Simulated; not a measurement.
# FeF4: a trial structure relaxed, part 4 of 4

Where does this trial cell of FeF4 go when cell and atoms are let free?

DFT PBE, scalar-relativistic, plane waves, PAW. The steps go on from the part before.

## 5. Variant: lower_state_search off

input.yaml reads:

```yaml
crystal:
  lattice:
    - [3.8323504431, 0.0, 0.0]
    - [0.0, 3.8323504431, 0.0]
    - [0.0, 0.0, 31.35032824]
  atoms:
    - { symbol: Fe, position: [0.5, 0.5, 0.287078334], spin: 3.14 }
    - { symbol: F, position: [0.5, 0.5, 0.3419918898], spin: 0.17 }
    - { symbol: F, position: [0.5, 0.5, 0.2321647781], spin: 0.17 }
    - { symbol: F, position: [0.5, 0.0, 0.287078334], spin: 0.14 }
    - { symbol: F, position: [0.0, 0.5, 0.287078334], spin: 0.14 }
  periodic: [true, true, false]
basis:
  ecutwfc: 420
kpoints:
  mp_grid: { grid: [10, 10, 1] }
hamiltonian:
  xc: pbe
scf:
  occupations: { method: gaussian, width: 0.1 }
  lower_state_search: "off"
output:
  forces: true
  eigenvalues: true
  stress: true
magnetization:
  spin_polarized: true
```

Started as:

```console
dft run input.yaml --threads 1 --pin off --max-ram 2560MiB --backend cpu --events-out ev --progress --plain --runs-dir out
```

Output:

```text
Warning: RAYON_NUM_THREADS=1 ignored (pool sized by the plan → 1); use --threads N
Engine: dft, aarch64-unknown-linux-gnu
Pseudopotentials: kind: paw
Pseudopotential: Fe, paw, valence charge 16, recommended cutoff 420 eV (normal), Fe.paw
Pseudopotential: F, paw, valence charge 7, recommended cutoff 420 eV (normal), F.paw
Functional definition: PBE
  parameter kappa = 0.804
  parameter beta = 0.06672455060314922
  exchange = pbe_x(kappa = kappa, mu = beta*pi^2/3)
  correlation = pbe_c(beta = beta)
Crystal: 5 atoms, lattice volume = 460.439 Å³
Basis set: ecut = 420 eV, 9017 PW (Γ), exchange–correlation on 54×54×432 points (8 copies of the dense FFT grid, shifted against one another)
Bands: 29, of which v1, the nominal top of the filled ones, is band 22 counted from 1 (21 counted from 0)
Symmetry: 16 space group operations
Space group: P4/mmm (ITA 123), of the structure as read, at distance tolerance 7.7e-5 Å
Magnetic group: BNS 123.339 (UNI 999), of the structure as read, at distance tolerance 7.7e-5 Å
k-points: 21 of 100
Non-local potential: Fe, projectors of the file, l = 0: 3, l = 1: 2, l = 2: 3, l = 3: 1
Non-local potential: F, projectors of the file, l = 0: 2, l = 1: 2, l = 2: 1
PAW form: soft (Blöchl's): semilocal exchange-correlation on the pseudo side does not see the compensation charge
PAW one-centre angular grid: Fe, 590 points (default); XC on 64 Gauss nodes
PAW one-centre angular grid: F, 110 points (default); XC on 64 Gauss nodes
Initial density: superposition of atomic densities (neutral atoms: chi_scale 0, normalization atom)
Starting moments: Σ|m| = 3.76 μB on 5 of 5 sites
Initial wavefunctions: pseudopotential atomic-orbital guess
Functional: x = pbe(κ = 0.804, μ = 0.2195149727645171), c = pbe(β = 0.06672455060314922)
SCF iter   1: F=—  HF=-7715.785955 eV  |F-HF|=—  |Δ(HF+E_count)|=         —  Δρ=4.76e-2 (↑2.55e-2 ↓4.76e-2)  dr2=2.02e1  dr2_m=1.26e0  M=3.951 μB ∫|m|=3.985 μB  β_m=0.30  ethr=3.10e-3  ⟨swp⟩=7.5  Hψ=5995  notcnv=0
preconditioner: auto → LDOS  [metal: Δε(μ)=0.045 eV  Ē_g=11.002 eV  σ=0.100 eV  W_gap=0.25  n_scr=54 (ndim 8)  ℏωp=9.2 eV  f_vac=0.831  D(μ)=1.42/eV (n_scr^D=6)]
spin=Collinear: LDOS preconditioning applied to the charge; magnetization (m = ρ↑ − ρ↓) channel mixes plain (no charge-response kernel on spin).
SCF iter   2: F=—  HF=-7713.539214 eV  |F-HF|=—  |Δ(HF+E_count)|=    2.25e0  Δρ=3.20e-2 (↑1.54e-2 ↓3.20e-2)  dr2=8.83e0  dr2_m=5.99e-1  M=3.964 μB ∫|m|=4.009 μB  β_m=0.30  ethr=3.10e-3  ⟨swp⟩=2.5  Hψ=2451  notcnv=0  defer=97
SCF iter   3: F=—  HF=-7712.194056 eV  |F-HF|=—  |Δ(HF+E_count)|=    1.35e0  Δρ=1.27e-2 (↑6.64e-3 ↓1.27e-2)  dr2=8.61e-1  dr2_m=1.21e-1  M=3.810 μB ∫|m|=3.873 μB  β_m=0.30  ethr=3.10e-3  ⟨swp⟩=3.2  Hψ=2795  notcnv=0  defer=100
SCF iter   4: F=—  HF=-7712.362432 eV  |F-HF|=—  |Δ(HF+E_count)|=   1.68e-1  Δρ=1.18e-2 (↑6.36e-3 ↓1.18e-2)  dr2=1.18e0  dr2_m=8.80e-2  M=3.846 μB ∫|m|=3.904 μB  β_m=0.30  ethr=1.96e-3  ⟨swp⟩=2.5  Hψ=2452  notcnv=0  defer=102
SCF iter   5: F=—  HF=-7712.256753 eV  |F-HF|=—  |Δ(HF+E_count)|=   1.06e-1  Δρ=3.31e-3 (↑3.05e-3 ↓3.31e-3)  dr2=1.83e-2  dr2_m=2.32e-2  M=3.755 μB ∫|m|=3.821 μB  β_m=0.30  ethr=1.96e-3  ⟨swp⟩=2.5  Hψ=1760  notcnv=0  defer=102
SCF iter   6: F=—  HF=-7712.348078 eV  |F-HF|=—  |Δ(HF+E_count)|=   9.13e-2  Δρ=2.05e-3 (↑2.05e-3 ↓2.03e-3)  dr2=9.44e-3  dr2_m=1.39e-2  M=3.741 μB ∫|m|=3.815 μB  β_m=0.30  ethr=4.16e-5  ⟨swp⟩=3.1  Hψ=2862  notcnv=0  defer=101
Mixer restart at iter 6: flushing history
spin-set hold released at iteration 6 (site moments contracting): the magnetisation degrees of freedom join the quasi-Newton model from the next iteration; the mixer history was flushed
SCF iter   7: F=—  HF=-7712.360465 eV  |F-HF|=—  |Δ(HF+E_count)|=   1.24e-2  Δρ=1.63e-3 (↑1.63e-3 ↓1.46e-3)  dr2=5.28e-3  dr2_m=8.07e-3  M=3.731 μB ∫|m|=3.808 μB  β_m=0.65  ethr=2.14e-5  ⟨swp⟩=1.3  Hψ=1174  notcnv=0  defer=101
SCF iter   8: F=—  HF=-7712.381982 eV  |F-HF|=—  |Δ(HF+E_count)|=   2.15e-2  Δρ=6.86e-4 (↑5.73e-4 ↓6.86e-4)  dr2=1.73e-4  dr2_m=1.57e-3  M=3.690 μB ∫|m|=3.776 μB  β_m=0.82  ethr=1.20e-5  ⟨swp⟩=2.6  Hψ=2222  notcnv=0  defer=101
SCF iter   9: F=—  HF=-7712.383028 eV  |F-HF|=—  |Δ(HF+E_count)|=   1.05e-3  Δρ=5.39e-4 (↑2.55e-4 ↓5.39e-4)  dr2=4.70e-4  dr2_m=5.92e-4  M=3.672 μB ∫|m|=3.757 μB  β_m=0.91  ethr=3.92e-7  ⟨swp⟩=2.9  Hψ=2610  notcnv=0  defer=101
SCF iter  10: F=—  HF=-7712.382839 eV  |F-HF|=—  |Δ(HF+E_count)|=   1.90e-4  Δρ=2.22e-4 (↑1.94e-4 ↓2.22e-4)  dr2=3.19e-4  dr2_m=6.48e-5  M=3.650 μB ∫|m|=3.735 μB  β_m=0.81  ethr=3.92e-7  ⟨swp⟩=2.4  Hψ=2180  notcnv=0  defer=101
SCF iter  11: F=—  HF=-7712.383168 eV  |F-HF|=—  |Δ(HF+E_count)|=   3.29e-4  Δρ=1.27e-4 (↑8.17e-5 ↓1.27e-4)  dr2=1.51e-4  dr2_m=6.42e-6  M=3.652 μB ∫|m|=3.738 μB  β_m=0.71  ethr=3.92e-7  ⟨swp⟩=2.5  Hψ=2262  notcnv=0  defer=102
SCF iter  12: F=—  HF=-7712.383190 eV  |F-HF|=—  |Δ(HF+E_count)|=   2.19e-5  Δρ=2.60e-5 (↑2.60e-5 ↓2.26e-5)  dr2=5.12e-6  dr2_m=3.18e-7  M=3.653 μB ∫|m|=3.739 μB  β_m=0.66  ethr=3.44e-7  ⟨swp⟩=2.0  Hψ=1576  notcnv=0  defer=102
SCF iter  13: F=—  HF=-7712.382751 eV  |F-HF|=—  |Δ(HF+E_count)|=   4.39e-4  Δρ=2.03e-5 (↑2.03e-5 ↓1.60e-5)  dr2=1.49e-6  dr2_m=6.80e-7  M=3.654 μB ∫|m|=3.739 μB  β_m=0.72  ethr=1.16e-8  ⟨swp⟩=3.0  Hψ=2635  notcnv=0  defer=102
SCF iter  14: F=—  HF=-7712.382753 eV  |F-HF|=—  |Δ(HF+E_count)|=   2.10e-6  Δρ=1.04e-5 (↑1.04e-5 ↓5.65e-6)  dr2=4.42e-7  dr2_m=1.13e-7  M=3.653 μB ∫|m|=3.738 μB  β_m=0.86  ethr=3.39e-9  ⟨swp⟩=2.1  Hψ=1513  notcnv=0  defer=102
iter 15 met the thresholds in force, and the SCF goes on: an eigenvalue changes by 3.42 meV, over its tolerance of 0.50 meV (output.eigenvalues, Limitations)
SCF iter  15: F=-7712.382754 eV  HF=-7712.382754 eV  |F-HF|=2.60e-8  |Δ(HF+E_count)|=   6.48e-7  Δρ=3.04e-6 (↑3.04e-6 ↓1.68e-6)  dr2=2.35e-8  dr2_m=1.33e-8  M=3.653 μB ∫|m|=3.738 μB  β_m=0.93  ethr=2.27e-10  ⟨swp⟩=15.4  Hψ=7382  notcnv=0
iter 16 met the thresholds in force, and the SCF goes on: an eigenvalue changes by 1.22 meV, over its tolerance of 0.50 meV (output.eigenvalues, Limitations)
SCF iter  16: F=-7712.382754 eV  HF=-7712.382754 eV  |F-HF|=1.21e-8  |Δ(HF+E_count)|=   2.59e-8  Δρ=6.90e-7 (↑6.90e-7 ↓6.90e-7)  dr2=1.33e-9  dr2_m=9.07e-10  M=3.653 μB ∫|m|=3.738 μB  β_m=1.00  ethr=5.35e-11  ⟨swp⟩=4.8  Hψ=4596  notcnv=0
Mixer restart at iter 16: flushing history
SCF iter  17: F=-7712.382754 eV  HF=-7712.382754 eV  |F-HF|=9.83e-10  |Δ(HF+E_count)|=   1.26e-8  Δρ=3.42e-7 (↑2.50e-7 ↓3.42e-7)  dr2=9.92e-10  dr2_m=8.01e-11  M=3.653 μB ∫|m|=3.738 μB  ethr=3.02e-12  ⟨swp⟩=3.1  Hψ=4052  notcnv=0
SCF 1 converged in 17 iterations: F = -7712.382754 eV  dr2 = 9.92e-10
SCF converged after 17 iterations
an eigenvalue changed by more than its tolerance at an iteration that met the thresholds in force, so the SCF went on 2 times, its first undamped step at iteration 16: the last check found none over its tolerance
Magnetization: 3.6531 μB (23.8266 up, 20.1734 down)
Absolute magnetization: 3.7432 μB (∫|ρ↑−ρ↓|, with the PAW one-centre terms)
Spin contamination: 0.0320 ħ² per cell (⟨S²⟩ above its minimum at these occupations)
Per-site moments (μB) at R_I (Å): [(2.691631929425201, 0.7101426752982674), (0.16213095296654326, 0.7101426752982677), (0.16213095296654367, 0.7101426752982674), (0.09938667204191182, 0.790422278889375), (0.09938667204191161, 0.790422278889375)]
Free energy (F): -7712.382754 eV
Harris-Foulkes:  -7712.382754 eV  (|F-HF|=9.83e-10)
Internal energy: -7712.377110 eV  (E = F + TS)
E sigma→0 (E₀):  -7712.379932 eV
Entropy (-TS):   -0.005643 eV (-1.129 meV/atom)
Fermi energy:    -8.625456 eV
--- Per-component energies (eV) ---
  E_band       = -1167.567672
  E_kinetic    = 1157.154020
  E_local      = -85639.405922  (includes V_loc(G=0)·N_el)
  E_nonlocal   = 509.980508
  E_hartree    = 41953.966731
  E_xc         = -431.427248
  E_vxc        = -553.330907  (∫ρ·V_xc dr)
  E_paw        = -2161.197721  (= ΣΔE_a)
  E_vpaw       = -549.906333  (= ΣTr[D̂ρ^β])
  E_aug_tail   = 0.009395  (compensation charges beyond the density's cutoff)
  E_ewald      = 36898.543127
  E_smearing   = -0.005643  (= −TS)
  E_closure    = -0.000000  (closes the sum)
  Σ components = -7712.382754   (vs F -7712.382754, Δ=0.00e0)
--- Forces (eV/Å), atoms counted from 1 ---
  atom   1  Fe     0.00000000    -0.00000000     0.00000000
  atom   2  F      0.00000000     0.00000000     0.00023342
  atom   3  F      0.00000000     0.00000000    -0.00023342
  atom   4  F     -0.00000000    -0.00000000     0.00000000
  atom   5  F     -0.00000000     0.00000000     0.00000000
  max |Σ_I F_I| component: 2.71e-20 eV/Å
--- 2D stress c σ (N/m, compression-positive) ---
       -0.007575       0.000000       0.000000
        0.000000      -0.007575       0.000000
        0.000000       0.000000       0.000000
  P = ½ c Tr σ = -0.0076 N/m
--- Band table (eV; the first three rows and the last of 42) ---
  k-point 0 ↑: bands = ["-99.4161", "-65.5192", "-65.3002", "-65.3002", "-31.6589", "-30.9882", "-30.6693", "-30.4700", "-14.6982", "-14.1262", "-14.1262", "-13.6926", "-13.6926", "-12.8161", "-12.3105", "-11.6241", "-11.6241", "-11.6040", "-11.5548", "-11.4020", "-11.1449", "-11.1449", "-10.1290", "-10.1290", "-8.7404", "-1.6324 (-1.6324°)", "-0.6319 (-0.6321°)", "0.1065", "0.3062"]
  k-point 1 ↑: bands = ["-99.4161", "-65.5192", "-65.3004", "-65.3002", "-31.6353", "-30.9906", "-30.6717", "-30.4689", "-14.7206", "-14.3403", "-14.1129", "-13.8177", "-13.6915", "-12.7404", "-12.4967", "-11.8845", "-11.5110", "-11.4354", "-11.3741", "-11.3728", "-11.1429", "-11.0330", "-10.1393", "-10.1283", "-8.5986", "-1.4976 (-1.4976°)", "-0.5316 (-0.5318°)", "0.2098", "0.4082"]
  k-point 2 ↑: bands = ["-99.4161", "-65.5191", "-65.3011", "-65.3001", "-31.5709", "-30.9988", "-30.6786", "-30.4660", "-14.9860", "-14.6010", "-14.0726", "-14.0670", "-13.6884", "-12.8154", "-12.6196", "-12.0648", "-11.4599", "-11.3513", "-11.2351", "-11.1557", "-11.0973", "-10.7640", "-10.1655", "-10.1260", "-8.2199", "-1.1043 (-1.1043°)", "-0.2319 (-0.2321°)", "0.5195", "0.7139"]
  k-point 20 ↓: bands = ["-95.7511", "-62.2856", "-61.5694", "-61.5694", "-30.8393", "-30.8393", "-30.5109", "-30.1232", "-15.5638", "-14.7493", "-13.9359", "-13.5561", "-13.2818", "-13.2818", "-12.0017", "-11.1568", "-11.1568", "-10.6932", "-10.3804", "-10.3804", "-7.7787", "-7.6057", "-7.6057", "-5.5104", "-5.3875", "2.8735", "2.8736", "3.7688", "3.7688"]
  ° read free of the cell's end (the report's vacuum.weakly_bound_levels)
```

Wall time 68 s (1 thread of Arm Neoverse V1, shared host); peak memory 0.86 GiB.

```
    run     ending  energy change  gap (eV)  abs. moment (μB)  force (eV/Å)  cycles     time
 step 4  converged              0      0.00              3.74          0.00       -  8.1 min
variant  converged   0.0 meV/atom      0.00              3.74          0.00      17     68 s
```

The changed input (search for lower states) leaves the energy the same to the digits printed.

## 6. Results

This closing draws on all 4 parts. Changes of volume or cell count from the first structure of part 1.

| quantity | value |
| --- | --- |
| symmetry at the end (tolerance 0.05 Å) | layer group p4/mmm (No. 61) |
| relaxed cell | a = 3.832 Å, b = 3.832 Å, γ = 90.0° |
| area | 2.94 Å²/atom |
| thickness between outermost nuclei | 3.44 Å |
| energy over the elements (uncorrected; H, N, O, F and Cl as molecules) | -1.90 eV/atom |
| gap on the mesh | none (metal) |
| total moment | 3.65 μB/cell |

The layer group p4/mmm (No. 61) is kept, and the area per atom shrinks by 3.1 % from the first guess. It lies below the elements, which doesn't yet make it stable: competing phases were not computed in this session. No finished test with a distortion of lower symmetry is shown, so the end may be a saddle point. Other magnetic orders were not searched.
